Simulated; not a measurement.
# LaSi2Ir2: relaxation and properties, part 3 of 3

This session takes LaSi2Ir2 and sets out to relax cell and atoms and compute bands, density of states and charges.

DFT LDA, scalar-relativistic, plane waves, PAW. The steps go on from the part before.

### Step 4. Electronic structure at the relaxed geometry

Contents of input.yaml:

```yaml
crystal:
  lattice:
    - [-2.0379205897, 2.0379205897, 5.0998735485]
    - [2.0379205897, -2.0379205897, 5.0998735485]
    - [2.0379205897, 2.0379205897, -5.0998735485]
  atoms:
    - { symbol: La, position: [0.0, 0.0, 0.0] }
    - { symbol: Si, position: [0.3730401279, 0.3730401279, 0.0] }
    - { symbol: Si, position: [0.6269598721, 0.6269598721, 0.0] }
    - { symbol: Ir, position: [0.75, 0.25, 0.5] }
    - { symbol: Ir, position: [0.25, 0.75, 0.5] }
basis:
  ecutwfc: 420
kpoints:
  mp_grid: { grid: [12, 12, 12] }
  band_path:
    path:
      - [[0.0, 0.0, 0.0], [0.0, 0.0, 0.5], [0.25, 0.25, 0.25], [0.0, 0.5, 0.0], [0.0, 0.0, 0.0], [0.5, 0.5, -0.5], [0.28992048, 0.71007952, -0.28992048]]
      - [[-0.28992048, 0.28992048, 0.28992048], [0.0, 0.0, 0.0]]
      - [[0.0, 0.0, 0.5], [-0.07984095, 0.07984095, 0.5]]
      - [[0.5, 0.5, -0.07984095], [0.5, 0.5, -0.5]]
    npoints: 14
hamiltonian:
  xc: lda
scf:
  occupations: { method: gaussian, width: 0.1 }
  n_extra_bands: 12
output:
  forces: true
  stress: true
  eigenvalues: true
  populations: true
  dos: { projected: true, de: 0.02, nscf_kmesh: { grid: [18, 18, 18] } }
  bader: true
  write_density: true
  write_potential: true
  elf: true
  volumetric_format: npy
```

On the command line:

```console
$ dft run input.yaml --threads 2 --pin off --max-ram 5120MiB --backend cpu --events-out ev --progress --plain --runs-dir out
```

The log of the run:

```text
Warning: RAYON_NUM_THREADS=2 ignored (pool sized by the plan → 2); use --threads N
La: projections on atomic orbitals take those of the free atom [Kr 4d10] 4f0 5s2 5p6 5d1 6s2, of charge +0.00 (hamiltonian.pseudopotentials.projection_atoms); the dataset's partial waves leave at most 1.9e-5 of an orbital's norm unspanned inside its sphere
scf.n_extra_bands = 12 over 27 filled bands (N_el = 53.0): the run solves 39 bands
Engine: dft, x86_64-unknown-linux-gnu
Pseudopotentials: kind: paw
Pseudopotential: La, paw, valence charge 11, recommended cutoff 420 eV (normal), La.paw
Pseudopotential: Si, paw, valence charge 4, recommended cutoff 420 eV (normal), Si.paw
Pseudopotential: Ir, paw, valence charge 17, recommended cutoff 420 eV (normal), Ir.paw
Functional definition: SPW92
  exchange = slater_x
  correlation = pw_c
Crystal: 5 atoms, lattice volume = 84.722 Å³
Basis set: ecut = 420 eV, 1661 PW (Γ)
Bands: 39, of which v1, the nominal top of the filled ones, is band 27 counted from 1 (26 counted from 0)
Symmetry: 16 space group operations
Space group: I4/mmm (ITA 139), of the structure as read, at distance tolerance 4.4e-5 Å
k-points: 163 of 1728
Non-local potential: La, projectors of the file, l = 0: 3, l = 1: 2, l = 2: 2, l = 3: 3
Non-local potential: Si, projectors of the file, l = 0: 2, l = 1: 2, l = 2: 2
Non-local potential: Ir, projectors of the file, l = 0: 3, l = 1: 2, l = 2: 2, l = 3: 1
PAW form: soft (Blöchl's): semilocal exchange-correlation on the pseudo side does not see the compensation charge
PAW frozen core: La, regenerated for the run's functional, and the local potential with it (the file was generated under x = pbe(κ = 0.804, μ = 0.2195149727645171), c = pbe(β = 0.06672455060314922))
PAW frozen core: Si, regenerated for the run's functional, and the local potential with it (the file was generated under x = pbe(κ = 0.804, μ = 0.2195149727645171), c = pbe(β = 0.06672455060314922))
PAW frozen core: Ir, regenerated for the run's functional, and the local potential with it (the file was generated under x = pbe(κ = 0.804, μ = 0.2195149727645171), c = pbe(β = 0.06672455060314922))
PAW one-centre angular grid: La, 590 points (default); XC on 64 Gauss nodes
PAW one-centre angular grid: Si, 110 points (default); XC on 64 Gauss nodes
PAW one-centre angular grid: Ir, 590 points (default); XC on 64 Gauss nodes
Initial density: superposition of atomic densities (neutral atoms: chi_scale 0, normalization atom), corrected by the library's trained network
Initial wavefunctions: pseudopotential atomic-orbital guess
Functional: x = slater, c = lda
SCF iter   1: F=—  HF=-30625.604353 eV  |F-HF|=—  |Δ(HF+E_count)|=         —  Δρ=5.57e-3  dr2=2.52e-2  ethr=1.77e-3  ⟨swp⟩=5.6  Hψ=25698  notcnv=0
preconditioner: auto → Kerker (q_TF=auto, 2.523 Å⁻¹)  [metal: Δε(μ)=0.004 eV  Ē_g=8.967 eV  σ=0.100 eV  W_gap=0.02  n_scr=32 (ndim 8)  ℏωp=23.9 eV  f_vac=0.000  D(μ)=1.94/eV (n_scr^D=10)]
SCF iter   2: F=—  HF=-30625.600860 eV  |F-HF|=—  |Δ(HF+E_count)|=   3.49e-3  Δρ=2.97e-3  dr2=6.95e-3  ethr=4.76e-5  ⟨swp⟩=2.0  Hψ=13262  notcnv=0  defer=222
SCF iter   3: F=—  HF=-30625.599492 eV  |F-HF|=—  |Δ(HF+E_count)|=   1.37e-3  Δρ=4.59e-4  dr2=2.91e-4  ethr=1.31e-5  ⟨swp⟩=2.2  Hψ=9103  notcnv=0  defer=222
SCF iter   4: F=—  HF=-30625.599423 eV  |F-HF|=—  |Δ(HF+E_count)|=   6.87e-5  Δρ=9.96e-5  dr2=8.62e-6  ethr=5.49e-7  ⟨swp⟩=2.1  Hψ=8372  notcnv=0  defer=222
SCF iter   5: F=—  HF=-30625.599422 eV  |F-HF|=—  |Δ(HF+E_count)|=   1.04e-6  Δρ=1.65e-5  dr2=4.77e-7  ethr=1.63e-8  ⟨swp⟩=2.0  Hψ=9287  notcnv=0  defer=234
SCF iter   6: F=-30625.599422 eV  HF=-30625.599422 eV  |F-HF|=8.45e-9  |Δ(HF+E_count)|=   1.04e-7  Δρ=3.45e-6  dr2=1.51e-8  ethr=1.89e-10  ⟨swp⟩=12.3  Hψ=43776  notcnv=0
SCF 1 converged in 6 iterations: F = -30625.599422 eV  dr2 = 1.51e-8
NSCF: frozen V_eff on 130 k-points
NSCF: frozen V_eff on 480 k-points
SCF converged after 6 iterations
Free energy (F): -30625.599422 eV
Harris-Foulkes:  -30625.599422 eV  (|F-HF|=8.45e-9)
Internal energy: -30625.589619 eV  (E = F + TS)
E sigma→0 (E₀):  -30625.594520 eV
Entropy (-TS):   -0.009803 eV (-1.961 meV/atom)
Fermi energy:    16.713496 eV
--- Per-component energies (eV) ---
  E_band       = -362.743586
  E_kinetic    = 1534.210715
  E_local      = -4250.949121  (includes V_loc(G=0)·N_el)
  E_nonlocal   = 311.603252
  E_hartree    = 1721.757743
  E_xc         = -787.734752
  E_vxc        = -850.455791  (∫ρ·V_xc dr)
  E_paw        = -24123.686063  (= ΣΔE_a)
  E_vpaw       = -550.668498  (= ΣTr[D̂ρ^β])
  E_aug_tail   = 0.000123  (compensation charges beyond the density's cutoff)
  E_ewald      = -5032.106097
  E_core_change = 1.314582  (= ΣΔE_core)
  E_smearing   = -0.009803  (= −TS)
  E_closure    = -0.000000  (closes the sum)
  Σ components = -30625.599422   (vs F -30625.599422, Δ=0.00e0)
--- Forces (eV/Å), atoms counted from 1 ---
  atom   1  La    -0.00000000     0.00000000     0.00000000
  atom   2  Si     0.00000000     0.00000000     0.00264484
  atom   3  Si    -0.00000000    -0.00000000    -0.00264484
  atom   4  Ir     0.00000000     0.00000000     0.00000000
  atom   5  Ir     0.00000000     0.00000000     0.00000000
  max |Σ_I F_I| component: 1.73e-18 eV/Å
--- Stress (GPa, compression-positive) ---
        0.004090       0.000000      -0.000000
        0.000000       0.004090      -0.000000
        0.000000      -0.000000       0.000550
  P = ⅓ Tr σ = 0.0029 GPa (0.029 kbar)
--- Band table (eV; the first three rows and the last of 163) ---
  k-point 0: bands = ["-75.8023", "-75.7830", "-32.8113", "-32.8113", "-32.6006", "-32.6006", "-32.5371", "-32.4901", "-15.3826", "0.7105", "0.9146", "0.9146", "5.1923", "8.0007", "9.7684", "11.1219", "11.5798", "11.5798", "13.7706", "13.8056", "13.8056", "14.0159", "14.6035", "15.4404", "15.4404", "15.4816", "15.8951", "17.2364", "18.1901", "18.1901", "19.1899", "19.2650", "19.3520", "19.5321", "19.5321", "19.8929", "20.8625", "20.8625", "20.9475"]
  k-point 1: bands = ["-75.8016", "-75.7836", "-32.8131", "-32.7960", "-32.6167", "-32.5992", "-32.5355", "-32.4916", "-15.3783", "0.7179", "0.8557", "0.8877", "5.3812", "8.0574", "9.9214", "11.1032", "11.5548", "11.6878", "13.1462", "13.3309", "14.1251", "14.3764", "14.5891", "15.1668", "15.3034", "15.4615", "15.9290", "17.3792", "17.7238", "18.3358", "19.2082", "19.2846", "19.3683", "19.5080", "19.5289", "19.6503", "20.7592", "20.9605", "21.4450"]
  k-point 2: bands = ["-75.7999", "-75.7854", "-32.8180", "-32.7542", "-32.6607", "-32.5955", "-32.5310", "-32.4958", "-15.3666", "0.7225", "0.7378", "0.8151", "5.8787", "8.2071", "10.1645", "11.0271", "11.7320", "11.9960", "12.3788", "12.6471", "14.0870", "14.4496", "14.5951", "14.7267", "14.8732", "15.6224", "16.0487", "17.1008", "17.5930", "18.6563", "19.2388", "19.3461", "19.3916", "19.4458", "19.4976", "19.5009", "20.9443", "21.2699", "21.7508"]
  k-point 162: bands = ["-75.8023", "-75.7830", "-32.8113", "-32.8113", "-32.6006", "-32.6006", "-32.5374", "-32.4901", "-15.3767", "0.4811", "0.9346", "0.9346", "6.4658", "6.8329", "10.2911", "11.1473", "11.2179", "11.2179", "12.3191", "12.9629", "13.5301", "13.5301", "15.5748", "16.3652", "16.4336", "16.4336", "17.2362", "18.3433", "18.7426", "18.9815", "18.9821", "18.9821", "19.3305", "19.3751", "19.7692", "19.7692", "20.5228", "20.8337", "20.8337"]
--- Löwdin populations: 5 sites ---
  site symbol       q [e]
     0     La     11.0785
     1     Si      4.0926
     2     Si      4.0926
     3     Ir     16.6305
     4     Ir     16.6305
  spilling = 0.008964 (of n_electrons = 53.000000)
--- Bader charges: 5 sites ---
  site symbol  charge [e]  shift [e]
     0     La      1.4117     0.0000
     1     Si      0.6426     0.0153
     2     Si      0.6426     0.0153
     3     Ir     -1.3485     0.0153
     4     Ir     -1.3484     0.0153
  estimated error of the sums over rays = 1.1e-3 e
```

It took 68 s on 2 threads of Intel Xeon Platinum 8488C (Sapphire Rapids), shared host; peak memory 1.1 GiB.

By site:

```
atom  Löwdin electrons  Bader charge (e)  Bader volume (Å³)
 La1             11.08             +1.41               19.6
 Si2              4.09             +0.64               12.2
 Si3              4.09             +0.64               12.2
 Ir4             16.63             -1.35               20.4
 Ir5             16.63             -1.35               20.4
```

The Löwdin counts miss 0.48 of the 53 electrons, which the atomic orbitals do not span, so they are no charges.

From bands.tsv, the levels nearest the Fermi level at the path's corners, in eV from the Fermi level:

| point | band 24 | band 25 | band 26 | band 27 | band 28 | band 29 | band 30 | band 31 |
| --- | --- | --- | --- | --- | --- | --- | --- | --- |
| Γ | -1.27 | -1.27 | -1.23 | -0.82 | 0.52 | 1.48 | 1.48 | 2.48 |
| X | -1.88 | -1.86 | -1.85 | -0.72 | 0.99 | 1.03 | 1.80 | 2.29 |
| P | -1.87 | -1.86 | -1.25 | -1.25 | 1.02 | 1.02 | 1.80 | 2.36 |
| N | -3.00 | -2.49 | -1.60 | -0.07 | 1.35 | 1.94 | 2.21 | 2.40 |
| Γ | -1.27 | -1.27 | -1.23 | -0.82 | 0.52 | 1.48 | 1.48 | 2.48 |
| M | -0.35 | -0.28 | -0.28 | 0.52 | 1.63 | 2.03 | 2.27 | 2.27 |
| S | -2.92 | -2.77 | -0.23 | 0.15 | 0.31 | 2.19 | 2.24 | 2.50 |
| S0 | -2.92 | -2.77 | -0.23 | 0.15 | 0.31 | 2.19 | 2.24 | 2.50 |
| Γ | -1.27 | -1.27 | -1.23 | -0.82 | 0.52 | 1.48 | 1.48 | 2.48 |
| X | -1.88 | -1.86 | -1.85 | -0.72 | 0.99 | 1.03 | 1.80 | 2.29 |
| R | -2.50 | -1.90 | -1.05 | -0.82 | 1.00 | 1.00 | 1.99 | 2.29 |
| G | -2.50 | -1.90 | -1.05 | -0.82 | 1.00 | 1.00 | 1.99 | 2.29 |
| M | -0.35 | -0.28 | -0.28 | 0.52 | 1.63 | 2.03 | 2.27 | 2.27 |

States per cell in windows of 1 eV, from dos.tsv and pdos.tsv (zero at the Fermi level):

| from | to | total | La 5d | La 4f | Si 3p | Ir 5d |
| --- | --- | --- | --- | --- | --- | --- |
| -8 | -7 | 0.03 | 0.00 | 0.00 | 0.01 | 0.01 |
| -7 | -6 | 1.88 | 0.11 | 0.01 | 0.58 | 0.79 |
| -6 | -5 | 3.23 | 0.15 | 0.01 | 0.86 | 1.85 |
| -5 | -4 | 5.44 | 0.34 | 0.03 | 1.19 | 3.49 |
| -4 | -3 | 4.69 | 0.30 | 0.03 | 0.89 | 3.12 |
| -3 | -2 | 5.03 | 0.26 | 0.05 | 0.55 | 3.86 |
| -2 | -1 | 2.84 | 0.41 | 0.04 | 0.50 | 1.61 |
| -1 | 0 | 1.89 | 0.53 | 0.08 | 0.42 | 0.59 |
| 0 | 1 | 2.35 | 0.65 | 0.16 | 0.42 | 0.91 |
| 1 | 2 | 3.25 | 0.63 | 0.81 | 0.50 | 0.99 |
| 2 | 3 | 12.81 | 0.76 | 10.89 | 0.29 | 0.44 |

The solved bands begin to run out at 3.6 eV, so nothing above is shown.

A further 28 or so states lie below the table's range.

The maps below are laid out on this run's own conventional cell (a, b, c = 4.076, 4.076, 10.200 Å).

Density in a lattice plane of the grid's cell (edges 4.08 and 10.20 Å, at 0.000 of the third edge), which holds La and Si and Ir.

Ten even steps from '0' (0.08 e/Å³) to '9' (9.01 e/Å³):
```
1100000001
0000000000
0000000000
0000464000
0002898200
0001464100
0000000000
0000000000
0000000000
0000000000
0000000000
0000000000
0000000000
0001464100
0002898200
0000464000
0000000000
0000000000
1100000001
1110000011
```
Columns run along the first of these edges and rows up along the second, over one cell in 10 and 20 even steps from the bottom left corner. Atoms in the plane (fractional): La at (0.00, 0.00), Si at (0.00, 0.37), Si at (0.00, 0.63), Ir at (0.50, 0.75), Ir at (0.50, 0.25).

ELF in the same plane.

Ten even steps from '0' (0.02) to '9' (0.85):
```
6992121299
8721343127
0023333320
1234777432
3336737633
3564777465
2386333683
3377545773
9874323478
9963111369
9874323478
3377545773
2386333683
3564777465
3336737633
1234777432
0023333320
8721343127
6992121299
0495010594
```
Columns run along the first of these edges and rows up along the second, over one cell in 10 and 20 even steps from the bottom left corner. Atoms in the plane (fractional): La at (0.00, 0.00), Si at (0.00, 0.37), Si at (0.00, 0.63), Ir at (0.50, 0.75), Ir at (0.50, 0.25).

Both are smooth fields of the valence electrons: close to the nuclei they are not physical.

Maxima of ELF outside the ion cores: 0.85 on the Si–Si line, 1.1 Å from Si; 0.70 on the Si–Ir line, 0.9 Å from Si; 0.69 beside Si, off the lines to its neighbours, 1.0 Å from Si.

### Step 5. What came out

This closing draws on all 3 parts. Changes of volume or cell count from the first structure of part 1.

| quantity | value |
| --- | --- |
| relaxed cell (conventional) | a = 4.076 Å, b = 4.076 Å, c = 10.200 Å, α = 90.00°, β = 90.00°, γ = 90.00° |
| space group (0.01 Å) | I4/mmm (No. 139) |
| volume | 16.94 Å³/atom |
| gap | none (metal) |
| states at the Fermi level | 2.44 per eV per cell |
| Bader charges | La +1.41, Si +0.64, Ir -1.35 e |

**Reading.** The relaxed volume is 1.4 % smaller than at the start. LDA usually gives cells that are too small. A measured lattice constant a of LaSi2Ir2 is 4.1111 Å (300 K; powder; “Superconductivity in the YIr2Si2 and LaIr2Si2 Polymorphs”, 2012, arxiv:1205.6667); the calculated 4.076 Å misses it by -0.9 %. A measured lattice constant c of LaSi2Ir2 is 10.3001 Å (300 K; powder; “Superconductivity in the YIr2Si2 and LaIr2Si2 Polymorphs”, 2012, arxiv:1205.6667); the calculated 10.200 Å misses it by -1.0 %. That is the cell relaxed with LDA, without thermal expansion or zero-point motion. It comes out metallic. Of the projected weight within 0.25 eV of the Fermi level, the largest part is La 5d (34 %) and Ir 5d (31 %). Charge transfer between the atoms is strong (Bader charges up to 1.4 e). These runs have no spin-orbit coupling; with Ir, La it would split and shift bands.
